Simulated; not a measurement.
## Molecular dynamics of CsP2H3N

input.yaml

```yaml
crystal:
  lattice:
    - [7.025622, 0.0, 0.0]
    - [0.0, 13.352404, 0.0]
    - [-1.879608, 0.0, 6.473146]
  atoms:
    - { symbol: Cs, position: [0.78238544, 0.61808796, 0.32847602] }
    - { symbol: Cs, position: [0.24510917, 0.11108797, 0.18130731] }
    - { symbol: Cs, position: [0.21296259, 0.38121633, 0.67280172] }
    - { symbol: Cs, position: [0.7649184, 0.87916647, 0.80188204] }
    - { symbol: H, position: [0.26450752, 0.74921985, 0.08917442] }
    - { symbol: H, position: [0.69371302, 0.33203755, 0.31664612] }
    - { symbol: H, position: [0.67176236, 0.26788203, 1.0308876] }
    - { symbol: H, position: [0.25326478, 0.72668581, 0.64359385] }
    - { symbol: H, position: [0.29424432, 0.84195218, 0.95469998] }
    - { symbol: H, position: [0.74787897, 0.24241252, 0.50118262] }
    - { symbol: H, position: [0.64629886, 0.15695398, 0.13929587] }
    - { symbol: H, position: [0.29129672, 0.70125822, 0.41628322] }
    - { symbol: H, position: [0.43616449, 0.83864031, 0.1739244] }
    - { symbol: H, position: [0.50499881, 0.29298577, 0.39920627] }
    - { symbol: H, position: [0.644805, 0.16788546, 0.89249487] }
    - { symbol: H, position: [0.42085035, 0.63180241, 0.6339919] }
    - { symbol: P, position: [0.2016533, 0.53145633, 0.14805002] }
    - { symbol: P, position: [0.7966283, 0.03483534, 0.35193787] }
    - { symbol: P, position: [0.79691207, 0.46728718, 0.86497984] }
    - { symbol: P, position: [0.22437124, 1.00427288, 0.63403208] }
    - { symbol: P, position: [1.02517314, 0.91625227, 0.40562464] }
    - { symbol: P, position: [0.01135854, 0.40230708, 0.14702952] }
    - { symbol: P, position: [-0.02763865, 0.11294791, 0.61473984] }
    - { symbol: P, position: [0.9817588, 0.59267453, 0.89098358] }
    - { symbol: "N", position: [0.36936361, 0.79363883, 0.05597566] }
    - { symbol: "N", position: [0.63553676, 0.27272821, 0.38059783] }
    - { symbol: "N", position: [0.57573433, 0.20097072, 0.99458592] }
    - { symbol: "N", position: [0.35513735, 0.6981778, 0.57557316] }
basis:
  ecutwfc: 420.0
kpoints:
  mp_grid: { grid: [1, 1, 2] }
hamiltonian:
  xc: pbesol
scf:
  occupations: { method: fermi_dirac, width: 0.05 }
  lower_state_search: "off"
md:
  timestep: 0.75
  n_steps: 150
  ensemble: nvt_langevin
  temperature: 800.0
  initial_velocities: maxwell_boltzmann
  seed: 726195
  friction: 0.05
```

Command:

```bash
$ dft run input.yaml --threads 1 --pin off --max-ram 3072MiB --backend cpu --events-out ev --progress --plain --runs-dir out
```

It goes on from the last frame of an earlier run, with new velocities.

Output, in part (step lines):

```
md step     0: t =     0.00 fs  T =   771.4 K  F+E_penalty+E_count = -29973.72264211 eV  E_kin = 2.792016 eV  (10 SCF iters)
md step     1: t =     0.75 fs  T =   722.1 K  F+E_penalty+E_count = -29973.63826175 eV  E_kin = 2.613480 eV  (9 SCF iters)
md step     2: t =     1.50 fs  T =   750.3 K  F+E_penalty+E_count = -29973.57481023 eV  E_kin = 2.715540 eV  (9 SCF iters)
md step     3: t =     2.25 fs  T =   770.6 K  F+E_penalty+E_count = -29973.54676229 eV  E_kin = 2.789055 eV  (9 SCF iters)
md step     4: t =     3.00 fs  T =   753.2 K  F+E_penalty+E_count = -29973.52740674 eV  E_kin = 2.726162 eV  (9 SCF iters)
md step     5: t =     3.75 fs  T =   764.0 K  F+E_penalty+E_count = -29973.51680892 eV  E_kin = 2.765287 eV  (7 SCF iters)
md step     6: t =     4.50 fs  T =   814.4 K  F+E_penalty+E_count = -29973.53744838 eV  E_kin = 2.947446 eV  (8 SCF iters)
md step     7: t =     5.25 fs  T =   763.3 K  F+E_penalty+E_count = -29973.47975552 eV  E_kin = 2.762459 eV  (7 SCF iters)
[... lines left out ...]
```

The steps, from the saved trajectory:

```json
{"time (fs)": "0.0", "T (K)": "771", "potential energy less start (eV)": "0.000"}
{"time (fs)": "3.8", "T (K)": "764", "potential energy less start (eV)": "0.206"}
{"time (fs)": "7.5", "T (K)": "687", "potential energy less start (eV)": "0.513"}
{"time (fs)": "11.2", "T (K)": "868", "potential energy less start (eV)": "0.612"}
{"time (fs)": "15.0", "T (K)": "922", "potential energy less start (eV)": "0.311"}
{"time (fs)": "18.8", "T (K)": "832", "potential energy less start (eV)": "0.505"}
{"time (fs)": "22.5", "T (K)": "666", "potential energy less start (eV)": "0.673"}
{"time (fs)": "26.2", "T (K)": "699", "potential energy less start (eV)": "0.701"}
{"time (fs)": "30.0", "T (K)": "768", "potential energy less start (eV)": "0.437"}
{"time (fs)": "33.8", "T (K)": "783", "potential energy less start (eV)": "0.790"}
{"time (fs)": "37.5", "T (K)": "703", "potential energy less start (eV)": "0.753"}
{"time (fs)": "41.2", "T (K)": "844", "potential energy less start (eV)": "0.490"}
{"time (fs)": "45.0", "T (K)": "817", "potential energy less start (eV)": "0.479"}
{"time (fs)": "48.8", "T (K)": "866", "potential energy less start (eV)": "0.708"}
{"time (fs)": "52.5", "T (K)": "746", "potential energy less start (eV)": "0.878"}
{"time (fs)": "56.2", "T (K)": "838", "potential energy less start (eV)": "1.024"}
{"time (fs)": "60.0", "T (K)": "706", "potential energy less start (eV)": "1.122"}
{"time (fs)": "63.8", "T (K)": "726", "potential energy less start (eV)": "0.952"}
{"time (fs)": "67.5", "T (K)": "571", "potential energy less start (eV)": "1.118"}
{"time (fs)": "71.2", "T (K)": "615", "potential energy less start (eV)": "0.980"}
{"time (fs)": "75.0", "T (K)": "966", "potential energy less start (eV)": "0.762"}
{"time (fs)": "78.8", "T (K)": "1036", "potential energy less start (eV)": "0.855"}
{"time (fs)": "82.5", "T (K)": "862", "potential energy less start (eV)": "0.929"}
{"time (fs)": "86.2", "T (K)": "768", "potential energy less start (eV)": "0.987"}
{"time (fs)": "90.0", "T (K)": "888", "potential energy less start (eV)": "0.846"}
{"time (fs)": "93.8", "T (K)": "871", "potential energy less start (eV)": "0.951"}
{"time (fs)": "97.5", "T (K)": "937", "potential energy less start (eV)": "1.082"}
{"time (fs)": "101.2", "T (K)": "880", "potential energy less start (eV)": "1.122"}
{"time (fs)": "105.0", "T (K)": "946", "potential energy less start (eV)": "0.492"}
{"time (fs)": "108.8", "T (K)": "952", "potential energy less start (eV)": "0.616"}
{"time (fs)": "112.5", "T (K)": "957", "potential energy less start (eV)": "0.392"}
```

The run went to its last step. A run of 0.11 ps of so small a system gives no equilibrium averages. Limits of this set-up: coarse k mesh.

Mean squared displacements from the first frame to the last, about the centre of mass: Cs 0.03 Å², H 1.53 Å², P 0.06 Å², N 0.39 Å².

Last frame:

```xyz
28
Lattice="7.0256 0.0000 0.0000 0.0000 13.3524 0.0000 -1.8796 0.0000 6.4731" Properties=species:S:1:pos:R:3
Cs 4.672 8.351 2.351
Cs 1.465 1.429 1.242
Cs 0.151 5.187 4.330
Cs 3.782 11.756 5.138
H 2.660 9.992 -0.918
H 3.679 4.995 2.937
H 2.782 3.498 5.710
H 0.480 10.220 3.500
H 0.561 11.502 6.348
H 2.940 3.926 1.852
H 4.112 2.337 0.418
H 1.155 9.396 2.257
H 1.162 10.476 -0.029
H 3.801 3.504 3.203
H 2.194 2.088 5.259
H 1.032 8.731 3.918
P 1.138 7.137 0.867
P 4.707 0.236 2.470
P 4.009 5.960 5.641
P 0.108 13.269 4.305
P 6.360 12.203 2.507
P -0.236 5.505 1.166
P -1.613 1.389 4.081
P 5.064 7.885 5.642
N 2.234 10.503 -0.067
N 3.085 4.208 2.875
N 1.980 2.787 5.984
N 1.292 9.658 3.319
```

Run time: 15 min on 1 thread of Arm Neoverse V1, on a shared host, peak memory 0.82 GiB.
